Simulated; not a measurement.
**C₄H₁₂BN: single points with varied inputs**

How do the results and run time of C₄H₁₂BN respond when the settings are drawn wide?

Program: an electronic-structure code, Gaussian basis. Level of theory: the settings change from run to run. These are calculated values, not measurements.

1 further run of the same task is left out (it didn't finish). Runs told in other sessions of the task aren't counted.

### 1 The molecule

The geometry comes from an earlier relaxation with PBE0-D4 in a triple-zeta def2 set; it is a stationary point, not always the lowest conformer.

SMILES `BN(CC)CC`, 18 atoms, charge 0, spin multiplicity 1.

Atoms are counted from 1 here; the program's logs count them from 0.

Bond lengths: B1–N2 1.385 Å, B1–H7 1.198 Å, B1–H8 1.199 Å, N2–C3 1.460 Å, N2–C5 1.453 Å, C3–C4 1.519 Å, C3–H9 1.095 Å, C3–H10 1.093 Å, C4–H11 1.093 Å, C4–H12 1.091 Å, C4–H13 1.092 Å, C5–C6 1.519 Å, C5–H14 1.091 Å, C5–H15 1.098 Å, C6–H16 1.092 Å, C6–H17 1.093 Å, C6–H18 1.092 Å. Angles: N2–B1–H7 119.3°, N2–B1–H8 118.9°, H7–B1–H8 121.8°, B1–N2–C3 121.6°, B1–N2–C5 122.7°, C3–N2–C5 115.7°, N2–C3–C4 113.7°, N2–C3–H9 108.5°, N2–C3–H10 108.4°, C4–C3–H9 110.2°, C4–C3–H10 109.1°, H9–C3–H10 106.7°, C3–C4–H11 110.4°, C3–C4–H12 111.7°, C3–C4–H13 110.1°, H11–C4–H12 108.3°, H11–C4–H13 108.2°, H12–C4–H13 108.0° and more.

Coordinates:

```
B    -1.6186   -0.9332   -0.8303
N    -0.5660   -0.5889    0.0010
C     0.8135   -0.9374   -0.3267
C     1.4421   -0.0274   -1.3675
C    -0.7565    0.1225    1.2536
C    -0.1408    1.5105    1.2878
H    -2.7337   -0.6172   -0.5273
H    -1.3873   -1.5459   -1.8348
H     1.4044   -0.9209    0.5950
H     0.8324   -1.9667   -0.6926
H     2.4687   -0.3392   -1.5770
H     1.4613    1.0124   -1.0368
H     0.8751   -0.0745   -2.2995
H    -1.8317    0.1926    1.4248
H    -0.3393   -0.4798    2.0712
H    -0.5404    2.1317    0.4831
H    -0.3672    1.9952    2.2405
H     0.9463    1.4773    1.1872
```

### 2 revPBE0/def2-mTZVPP

Set apart from the defaults: unrestricted orbitals, a point charge of -1.00 e beside it, D4 dispersion.

The input, in.yaml:

```yaml
crystal:
  periodic: [false, false, false]
  atoms:
    - {symbol: B, position_ang: [-1.618567, -0.933222, -0.830341]}
    - {symbol: N, position_ang: [-0.565998, -0.588933, 0.000978]}
    - {symbol: C, position_ang: [0.813543, -0.937363, -0.326694]}
    - {symbol: C, position_ang: [1.442123, -0.027355, -1.367465]}
    - {symbol: C, position_ang: [-0.756473, 0.122548, 1.253563]}
    - {symbol: C, position_ang: [-0.140787, 1.510466, 1.287836]}
    - {symbol: H, position_ang: [-2.733659, -0.617152, -0.527322]}
    - {symbol: H, position_ang: [-1.387313, -1.545856, -1.834780]}
    - {symbol: H, position_ang: [1.404393, -0.920922, 0.595007]}
    - {symbol: H, position_ang: [0.832445, -1.966725, -0.692589]}
    - {symbol: H, position_ang: [2.468735, -0.339158, -1.576964]}
    - {symbol: H, position_ang: [1.461294, 1.012375, -1.036814]}
    - {symbol: H, position_ang: [0.875089, -0.074451, -2.299484]}
    - {symbol: H, position_ang: [-1.831702, 0.192617, 1.424775]}
    - {symbol: H, position_ang: [-0.339339, -0.479750, 2.071238]}
    - {symbol: H, position_ang: [-0.540366, 2.131680, 0.483084]}
    - {symbol: H, position_ang: [-0.367227, 1.995217, 2.240516]}
    - {symbol: H, position_ang: [0.946307, 1.477285, 1.187156]}
basis:
  gaussian: {orbitals: def2-mTZVPP, point_charges: [{charge: -1.00, position_ang: [6.142, 0.560, -0.242]}]}
magnetization: {spin_polarized: true, initial_magnetization: 0}
hamiltonian: {xc: {name: revPBE0}, dispersion: d4}
output: {forces: true}
```

Command:

```sh
$ dft run in.yaml --threads 4 --pin off --events-out ev --progress --plain --max-ram 11315MiB
```

Standard output:

```text
Functional definition: revPBE0
  name "revPBE0"
  cite "Zhang & Yang, Phys. Rev. Lett. 80, 890 (1998) doi:10.1103/PhysRevLett.80.890"
  cite "Adamo & Barone, J. Chem. Phys. 110, 6158 (1999) doi:10.1063/1.478522"
  cite "Perdew, Burke & Ernzerhof, Phys. Rev. Lett. 77, 3865 (1996) doi:10.1103/PhysRevLett.77.3865"
  parameter a = 0.25
  parameter kappa = 1.245
  parameter beta = 0.06672455060314922
  exchange = (1 - a)*pbe_x(kappa = kappa, mu = beta*pi^2/3) + a*exact_x
  correlation = pbe_c(beta = beta)
1671 factors; integrals over basis functions are off by at most 1.3e-3 eV
mean field evaluation 1: about -6499.7288 eV, gradient 4.8e1 eV
mean field evaluation 2: about -6488.9192 eV, gradient 6.7e1 eV
mean field evaluation 4: about -6510.3198 eV, gradient 3.0e0 eV
mean field evaluation 8: about -6510.3809 eV, gradient 4.2e-2 eV
mean field evaluation 16: about -6510.3810 eV, gradient 3.6e-5 eV
mean field -6510.38095081 eV, -239.2520870474 hartree, gradient 3.6e-5 eV, S^2 0.000000; 0 other end points of the search recorded, 0 dependent functions left out
the calculation of the forces begins
reference -6510.38099644 eV, -239.2520887244 hartree; 24, 24 occupied and 155, 155 virtual orbitals, 1671 factors
Total energy: -6511.22609778 eV, -239.2831456260 hartree
Atom 0 at    -1.618567    -0.933222    -0.830341 Å, force     0.057234     0.025812     0.001244 eV/Å
Atom 1 at    -0.565998    -0.588933     0.000978 Å, force    -0.268525    -0.063650    -0.052358 eV/Å
Atom 2 at     0.813543    -0.937363    -0.326694 Å, force     0.290072    -0.080536     0.017278 eV/Å
Atom 3 at     1.442123    -0.027355    -1.367465 Å, force     0.067419     0.035284    -0.085716 eV/Å
Atom 4 at    -0.756473     0.122548     1.253563 Å, force    -0.067535    -0.031744     0.109368 eV/Å
Atom 5 at    -0.140787     1.510466     1.287836 Å, force     0.113807     0.087690    -0.023173 eV/Å
Atom 6 at    -2.733659    -0.617152    -0.527322 Å, force    -0.075142     0.007099     0.002744 eV/Å
Atom 7 at    -1.387313    -1.545856    -1.834780 Å, force    -0.029499    -0.012125    -0.014264 eV/Å
Atom 8 at     1.404393    -0.920922     0.595007 Å, force     0.031223     0.011708    -0.041022 eV/Å
Atom 9 at     0.832445    -1.966725    -0.692589 Å, force    -0.010186    -0.028806     0.007159 eV/Å
Atom 10 at     2.468735    -0.339158    -1.576964 Å, force     0.042422     0.073541     0.084398 eV/Å
Atom 11 at     1.461294     1.012375    -1.036814 Å, force     0.059784    -0.013294     0.004331 eV/Å
Atom 12 at     0.875089    -0.074451    -2.299484 Å, force    -0.078694    -0.014421    -0.040193 eV/Å
Atom 13 at    -1.831702     0.192617     1.424775 Å, force    -0.057953     0.003453     0.015639 eV/Å
Atom 14 at    -0.339339    -0.479750     2.071238 Å, force     0.019138    -0.010208     0.005208 eV/Å
Atom 15 at    -0.540366     2.131680     0.483084 Å, force    -0.007374     0.006936    -0.033972 eV/Å
Atom 16 at    -0.367227     1.995217     2.240516 Å, force    -0.015458     0.016062     0.051466 eV/Å
Atom 17 at     0.946307     1.477285     1.187156 Å, force    -0.000592     0.003221    -0.006922 eV/Å
Dipole moment:     0.601545     0.155105     0.252801 e Å
```

Wall time 4.2 s (4 threads of Intel Xeon Platinum 8375C at 2.90GHz, shared host).

Largest force 0.302 eV/Å, dipole 3.22 D, ⟨S²⟩ 0.000.

### 3 revPBE/cc-pVTZ

Changes to in.yaml since step 2:

```diff
@@ -22,5 +22,4 @@
 basis:
-  gaussian: {orbitals: def2-mTZVPP, point_charges: [{charge: -1.00, position_ang: [6.142, 0.560, -0.242]}]}
-magnetization: {spin_polarized: true, initial_magnetization: 0}
-hamiltonian: {xc: {name: revPBE0}, dispersion: d4}
+  gaussian: {orbitals: cc-pVTZ}
+hamiltonian: {xc: {name: revPBE}}
 output: {forces: true}
```

Same command.

Standard output:

```text
Functional definition: revPBE
  name "revPBE"
  cite "Zhang & Yang, Phys. Rev. Lett. 80, 890 (1998) doi:10.1103/PhysRevLett.80.890"
  cite "Perdew, Burke & Ernzerhof, Phys. Rev. Lett. 77, 3865 (1996) doi:10.1103/PhysRevLett.77.3865"
  parameter kappa = 1.245
  parameter beta = 0.06672455060314922
  exchange = pbe_x(kappa = kappa, mu = beta*pi^2/3)
  correlation = pbe_c(beta = beta)
1763 factors; their error is unknown
mean field evaluation 1: about -6493.4923 eV, gradient 8.6e1 eV
mean field evaluation 2: about -6451.7467 eV, gradient 1.5e2 eV
mean field evaluation 4: about -6510.6910 eV, gradient 1.2e1 eV
mean field evaluation 8: about -6510.9823 eV, gradient 3.2e-1 eV
mean field evaluation 16: about -6510.9421 eV, gradient 5.8e-4 eV
mean field -6510.94214221 eV, -239.2727104511 hartree, gradient 3.6e-5 eV, S^2 0.000000; 0 other end points of the search recorded, 0 dependent functions left out
the calculation of the forces begins
reference -6510.94220450 eV, -239.2727127402 hartree; 24, 24 occupied and 324, 324 virtual orbitals, 1763 factors
Total energy: -6510.94220450 eV, -239.2727127402 hartree
Atom 0 at    -1.618567    -0.933222    -0.830341 Å, force    -0.445645    -0.159704    -0.335481 eV/Å
Atom 1 at    -0.565998    -0.588933     0.000978 Å, force    -0.062697    -0.057995     0.007856 eV/Å
Atom 2 at     0.813543    -0.937363    -0.326694 Å, force     0.297544    -0.211849     0.039428 eV/Å
Atom 3 at     1.442123    -0.027355    -1.367465 Å, force     0.129421     0.123343    -0.168582 eV/Å
Atom 4 at    -0.756473     0.122548     1.253563 Å, force    -0.133002     0.031846     0.311310 eV/Å
Atom 5 at    -0.140787     1.510466     1.287836 Å, force     0.077162     0.224616     0.059255 eV/Å
Atom 6 at    -2.733659    -0.617152    -0.527322 Å, force    -0.151187     0.033317     0.021373 eV/Å
Atom 7 at    -1.387313    -1.545856    -1.834780 Å, force     0.002476    -0.080377    -0.128587 eV/Å
Atom 8 at     1.404393    -0.920922     0.595007 Å, force     0.151025    -0.024561     0.186694 eV/Å
Atom 9 at     0.832445    -1.966725    -0.692589 Å, force     0.015416    -0.236031    -0.072214 eV/Å
Atom 10 at     2.468735    -0.339158    -1.576964 Å, force     0.239697    -0.059639    -0.060728 eV/Å
Atom 11 at     1.461294     1.012375    -1.036814 Å, force     0.034693     0.217437     0.029544 eV/Å
Atom 12 at     0.875089    -0.074451    -2.299484 Å, force    -0.096387     0.002523    -0.213506 eV/Å
Atom 13 at    -1.831702     0.192617     1.424775 Å, force    -0.233758     0.009823     0.056961 eV/Å
Atom 14 at    -0.339339    -0.479750     2.071238 Å, force     0.081278    -0.137112     0.204414 eV/Å
Atom 15 at    -0.540366     2.131680     0.483084 Å, force    -0.081545     0.161951    -0.156458 eV/Å
Atom 16 at    -0.367227     1.995217     2.240516 Å, force    -0.045001     0.128044     0.215157 eV/Å
Atom 17 at     0.946307     1.477285     1.187156 Å, force     0.220510     0.034366     0.003563 eV/Å
Dipole moment:     0.343420     0.129147     0.260674 e Å
```

It took 3.4 s on 4 threads of Intel Xeon Platinum 8375C at 2.90GHz, shared host.

Largest force 0.580 eV/Å, dipole 2.16 D.

### 4 B97/def2-TZVPD

Options: atoms shaken by 0.08 Å.

The input, in.yaml:

```yaml
crystal:
  periodic: [false, false, false]
  atoms:
    - {symbol: B, position_ang: [-1.508992, -1.023556, -0.870942]}
    - {symbol: N, position_ang: [-0.536314, -0.736925, 0.026778]}
    - {symbol: C, position_ang: [0.657352, -0.919251, -0.302620]}
    - {symbol: C, position_ang: [1.313624, -0.023588, -1.332769]}
    - {symbol: C, position_ang: [-0.696215, 0.095667, 1.200719]}
    - {symbol: C, position_ang: [-0.041636, 1.436072, 1.280911]}
    - {symbol: H, position_ang: [-2.719318, -0.716940, -0.410387]}
    - {symbol: H, position_ang: [-1.464575, -1.628676, -1.956894]}
    - {symbol: H, position_ang: [1.416036, -0.870311, 0.575275]}
    - {symbol: H, position_ang: [0.836263, -1.941032, -0.801238]}
    - {symbol: H, position_ang: [2.458359, -0.275327, -1.614099]}
    - {symbol: H, position_ang: [1.551097, 0.942370, -1.029224]}
    - {symbol: H, position_ang: [0.732183, -0.211718, -2.223977]}
    - {symbol: H, position_ang: [-1.758176, 0.213308, 1.286486]}
    - {symbol: H, position_ang: [-0.354118, -0.522739, 2.027338]}
    - {symbol: H, position_ang: [-0.434075, 2.113410, 0.367980]}
    - {symbol: H, position_ang: [-0.384450, 2.168603, 2.349251]}
    - {symbol: H, position_ang: [0.955126, 1.424109, 1.062639]}
basis:
  gaussian: {orbitals: def2-TZVPD}
hamiltonian: {xc: {name: B97}}
output: {forces: true}
```

The command is unchanged.

Standard output:

```text
Functional definition: B97
  name "B97"
  cite "Becke, J. Chem. Phys. 107, 8554 (1997) doi:10.1063/1.475007"
  parameter cx = 0.1943
  parameter cx0 = 0.8094
  parameter cx1 = 0.5073
  parameter cx2 = 0.7481
  parameter css0 = 0.1737
  parameter css1 = 2.3487
  parameter css2 = -2.4868
  parameter cos0 = 0.9454
  parameter cos1 = 0.7471
  parameter cos2 = -4.5961
  exchange = spin_sum(e_x_unif_s*poly(b97_u_x, cx0, cx1, cx2)) + cx*exact_x
  correlation = spin_sum(e_c_pw_same_spin*poly(b97_u_same, css0, css1, css2))
      + integral(e_c_pw_opposite_spin*poly(b97_u_opposite, cos0, cos1, cos2))
1652 factors; their error is unknown
mean field evaluation 1: about -6492.2434 eV, gradient 8.2e1 eV
mean field evaluation 2: about -6462.0128 eV, gradient 1.3e2 eV
mean field evaluation 4: about -6507.7499 eV, gradient 9.7e0 eV
mean field evaluation 8: about -6507.9368 eV, gradient 1.8e-1 eV
mean field evaluation 16: about -6507.8963 eV, gradient 6.7e-4 eV
mean field -6507.89628871 eV, -239.1607773994 hartree, gradient 1.3e-5 eV, S^2 0.000000; 0 other end points of the search recorded, 0 dependent functions left out
the calculation of the forces begins
reference -6507.89632760 eV, -239.1607788287 hartree; 24, 24 occupied and 306, 306 virtual orbitals, 1652 factors
Total energy: -6507.89632760 eV, -239.1607788287 hartree
Atom 0 at    -1.508992    -1.023556    -0.870942 Å, force    -5.062423    -0.362015    -0.294666 eV/Å
Atom 1 at    -0.536314    -0.736925     0.026778 Å, force    -6.958546     2.703965     1.856812 eV/Å
Atom 2 at     0.657352    -0.919251    -0.302620 Å, force    13.126778    -3.946398    -1.881487 eV/Å
Atom 3 at     1.313624    -0.023588    -1.332769 Å, force     2.859666    -1.571508    -1.589459 eV/Å
Atom 4 at    -0.696215     0.095667     1.200719 Å, force    -1.453586    -0.643210     1.377544 eV/Å
Atom 5 at    -0.041636     1.436072     1.280911 Å, force    -4.174276     4.501814    -0.014338 eV/Å
Atom 6 at    -2.719318    -0.716940    -0.410387 Å, force     1.730128    -0.387043    -1.053860 eV/Å
Atom 7 at    -1.464575    -1.628676    -1.956894 Å, force     0.516833     0.510739     1.027300 eV/Å
Atom 8 at     1.416036    -0.870311     0.575275 Å, force    -1.191277    -0.551997    -0.723718 eV/Å
Atom 9 at     0.836263    -1.941032    -0.801238 Å, force    -0.270772     0.848891     1.017277 eV/Å
Atom 10 at     2.458359    -0.275327    -1.614099 Å, force    -2.409415    -0.552713     0.658619 eV/Å
Atom 11 at     1.551097     0.942370    -1.029224 Å, force    -0.850336     2.309174     0.308307 eV/Å
Atom 12 at     0.732183    -0.211718    -2.223977 Å, force    -0.043896     1.016880    -0.688452 eV/Å
Atom 13 at    -1.758176     0.213308     1.286486 Å, force    -0.665708     0.140401     0.435550 eV/Å
Atom 14 at    -0.354118    -0.522739     2.027338 Å, force     0.080039    -0.110304     0.458225 eV/Å
Atom 15 at    -0.434075     2.113410     0.367980 Å, force     0.440861    -1.256613     1.924765 eV/Å
Atom 16 at    -0.384450     2.168603     2.349251 Å, force     1.314840    -2.669439    -3.198813 eV/Å
Atom 17 at     0.955126     1.424109     1.062639 Å, force     3.011089     0.019376     0.380393 eV/Å
Dipole moment:     0.307351     0.171352     0.203520 e Å
```

Wall time 12 s (4 threads of Intel Xeon Platinum 8375C at 2.90GHz, shared host); peak memory 1.4 GiB.

Largest force 13.836 eV/Å, dipole 1.95 D.

### 5 PBEsol/x2c-TZVPPall

Options: coordinates scaled by 0.92, density fitting with def2-universal-jkfit, D3(BJ) dispersion.

The input, in.yaml:

```yaml
crystal:
  periodic: [false, false, false]
  atoms:
    - {symbol: B, position_ang: [-1.489082, -0.858564, -0.763914]}
    - {symbol: N, position_ang: [-0.520718, -0.541818, 0.000899]}
    - {symbol: C, position_ang: [0.748460, -0.862374, -0.300558]}
    - {symbol: C, position_ang: [1.326753, -0.025167, -1.258068]}
    - {symbol: C, position_ang: [-0.695955, 0.112745, 1.153278]}
    - {symbol: C, position_ang: [-0.129524, 1.389629, 1.184809]}
    - {symbol: H, position_ang: [-2.514966, -0.567780, -0.485137]}
    - {symbol: H, position_ang: [-1.276328, -1.422188, -1.687997]}
    - {symbol: H, position_ang: [1.292042, -0.847248, 0.547406]}
    - {symbol: H, position_ang: [0.765849, -1.809387, -0.637182]}
    - {symbol: H, position_ang: [2.271236, -0.312025, -1.450807]}
    - {symbol: H, position_ang: [1.344391, 0.931385, -0.953869]}
    - {symbol: H, position_ang: [0.805082, -0.068495, -2.115526]}
    - {symbol: H, position_ang: [-1.685166, 0.177208, 1.310793]}
    - {symbol: H, position_ang: [-0.312192, -0.441370, 1.905539]}
    - {symbol: H, position_ang: [-0.497137, 1.961145, 0.444438]}
    - {symbol: H, position_ang: [-0.337848, 1.835600, 2.061275]}
    - {symbol: H, position_ang: [0.870603, 1.359102, 1.092183]}
basis:
  gaussian: {orbitals: x2c-TZVPPall, fitting: {mean_field: def2-universal-jkfit}}
hamiltonian: {xc: {name: PBEsol}, dispersion: d3bj}
output: {forces: true}
```

The command is unchanged.

Standard output:

```text
Functional definition: PBEsol
  name "PBEsol"
  cite "Perdew et al., Phys. Rev. Lett. 100, 136406 (2008) doi:10.1103/PhysRevLett.100.136406"
  cite "Perdew, Burke & Ernzerhof, Phys. Rev. Lett. 77, 3865 (1996) doi:10.1103/PhysRevLett.77.3865"
  parent pbesol
  exchange = pbesol_x
  correlation = pbesol_c
668 factors; integrals over basis functions are off by at most 8.5e-1 eV
mean field evaluation 1: about -6447.8092 eV, gradient 1.1e2 eV
mean field evaluation 2: about -6382.8239 eV, gradient 1.9e2 eV
mean field evaluation 4: about -6473.5195 eV, gradient 1.9e1 eV
mean field evaluation 8: about -6474.2022 eV, gradient 3.5e-1 eV
mean field evaluation 16: about -6474.2024 eV, gradient 9.9e-5 eV
mean field -6474.20242299 eV, -237.9225506727 hartree, gradient 1.8e-5 eV, S^2 0.000000; 0 other end points of the search recorded, 0 dependent functions left out
the calculation of the forces begins
reference -6474.20247459 eV, -237.9225525690 hartree; 24, 24 occupied and 330, 330 virtual orbitals, 668 factors
Total energy: -6474.36367484 eV, -237.9284765690 hartree
Relativity: scalar
Atom 0 at    -1.489082    -0.858564    -0.763914 Å, force    -3.163224    -1.026221    -2.512411 eV/Å
Atom 1 at    -0.520718    -0.541818     0.000899 Å, force     0.484422    -0.016108     0.628932 eV/Å
Atom 2 at     0.748460    -0.862374    -0.300558 Å, force     0.885416    -0.367711    -0.079841 eV/Å
Atom 3 at     1.326753    -0.025167    -1.258068 Å, force     0.506787     0.244280    -0.318552 eV/Å
Atom 4 at    -0.695955     0.112745     1.153278 Å, force    -0.278332     0.384306     0.944031 eV/Å
Atom 5 at    -0.129524     1.389629     1.184809 Å, force     0.220873     0.484240     0.212167 eV/Å
Atom 6 at    -2.514966    -0.567780    -0.485137 Å, force    -2.885315     0.767461     0.693166 eV/Å
Atom 7 at    -1.276328    -1.422188    -1.687997 Å, force     0.510134    -1.565933    -2.595740 eV/Å
Atom 8 at     1.292042    -0.847248     0.547406 Å, force     2.356020    -0.090058     3.443379 eV/Å
Atom 9 at     0.765849    -1.809387    -0.637182 Å, force     0.228851    -3.954317    -1.294930 eV/Å
Atom 10 at     2.271236    -0.312025    -1.450807 Å, force     3.830360    -1.031685    -0.889240 eV/Å
Atom 11 at     1.344391     0.931385    -0.953869 Å, force     0.132074     3.938325     1.118104 eV/Å
Atom 12 at     0.805082    -0.068495    -2.115526 Å, force    -2.062178    -0.118638    -3.538900 eV/Å
Atom 13 at    -1.685166     0.177208     1.310793 Å, force    -4.088338     0.241278     0.860187 eV/Å
Atom 14 at    -0.312192    -0.441370     1.905539 Å, force     1.437333    -2.254092     3.166732 eV/Å
Atom 15 at    -0.497137     1.961145     0.444438 Å, force    -1.448952     2.417366    -2.981165 eV/Å
Atom 16 at    -0.337848     1.835600     2.061275 Å, force    -0.750878     1.926839     3.495120 eV/Å
Atom 17 at     0.870603     1.359102     1.092183 Å, force     4.084947     0.020667    -0.351039 eV/Å
Dipole moment:     0.361642     0.133642     0.275233 e Å
```

Run time: 3.3 s. Hardware: 4 threads of Intel Xeon Platinum 8375C at 2.90GHz, shared host.

Largest force 4.185 eV/Å, dipole 2.28 D.

### 6 HSE06/6-31G

Set apart from the defaults: D3(BJ) dispersion.

The input, in.yaml:

```yaml
crystal:
  periodic: [false, false, false]
  atoms:
    - {symbol: B, position_ang: [-1.618567, -0.933222, -0.830341]}
    - {symbol: N, position_ang: [-0.565998, -0.588933, 0.000978]}
    - {symbol: C, position_ang: [0.813543, -0.937363, -0.326694]}
    - {symbol: C, position_ang: [1.442123, -0.027355, -1.367465]}
    - {symbol: C, position_ang: [-0.756473, 0.122548, 1.253563]}
    - {symbol: C, position_ang: [-0.140787, 1.510466, 1.287836]}
    - {symbol: H, position_ang: [-2.733659, -0.617152, -0.527322]}
    - {symbol: H, position_ang: [-1.387313, -1.545856, -1.834780]}
    - {symbol: H, position_ang: [1.404393, -0.920922, 0.595007]}
    - {symbol: H, position_ang: [0.832445, -1.966725, -0.692589]}
    - {symbol: H, position_ang: [2.468735, -0.339158, -1.576964]}
    - {symbol: H, position_ang: [1.461294, 1.012375, -1.036814]}
    - {symbol: H, position_ang: [0.875089, -0.074451, -2.299484]}
    - {symbol: H, position_ang: [-1.831702, 0.192617, 1.424775]}
    - {symbol: H, position_ang: [-0.339339, -0.479750, 2.071238]}
    - {symbol: H, position_ang: [-0.540366, 2.131680, 0.483084]}
    - {symbol: H, position_ang: [-0.367227, 1.995217, 2.240516]}
    - {symbol: H, position_ang: [0.946307, 1.477285, 1.187156]}
basis:
  gaussian: {orbitals: 6-31G}
hamiltonian: {xc: {name: HSE06}, dispersion: d3bj}
```

The command is unchanged.

Standard output:

```text
Functional definition: HSE06
  name "HSE06"
  cite "Heyd, Scuseria & Ernzerhof, J. Chem. Phys. 118, 8207 (2003) doi:10.1063/1.1564060"
  cite "Krukau, Vydrov, Izmaylov & Scuseria, J. Chem. Phys. 125, 224106 (2006) doi:10.1063/1.2404663"
  cite "Heyd & Scuseria, J. Chem. Phys. 120, 7274 (2004) doi:10.1063/1.1668634"
  cite "Ernzerhof & Perdew, J. Chem. Phys. 109, 3313 (1998) doi:10.1063/1.476928"
  cite "Perdew, Burke & Ernzerhof, Phys. Rev. Lett. 77, 3865 (1996) doi:10.1103/PhysRevLett.77.3865"
  parent pbe
  parameter a = 0.25
  parameter omega = 0.11/bohr
  # The whole range is PBE's own exchange, as in plane waves. The composition of these papers is wPBEh.
  exchange = pbe_x - a*pbe_x_sr(omega) + a*exact_x_sr(omega)
  correlation = pbe_c
1150 factors; integrals over basis functions are off by at most 2.3e-4 eV
145 factors; integrals over basis functions are off by at most 2.3e-7 eV
mean field evaluation 1: about -6492.7142 eV, gradient 5.6e1 eV
mean field evaluation 2: about -6486.4522 eV, gradient 7.4e1 eV
mean field evaluation 4: about -6500.2971 eV, gradient 2.8e0 eV
mean field evaluation 8: about -6500.7074 eV, gradient 2.3e-1 eV
mean field evaluation 16: about -6500.7076 eV, gradient 3.4e-5 eV
mean field -6500.70756593 eV, -238.8965967102 hartree, gradient 3.4e-5 eV, S^2 0.000000; 0 other end points of the search recorded, 0 dependent functions left out
reference -6500.70759316 eV, -238.8965977109 hartree; 24, 24 occupied and 54, 54 virtual orbitals, 1150 factors
Total energy: -6500.95903510 eV, -238.9058380317 hartree
```

Run time: 1.1 s. Hardware: 4 threads of Intel Xeon Platinum 8375C at 2.90GHz, shared host.

[end of part 1 of 2]
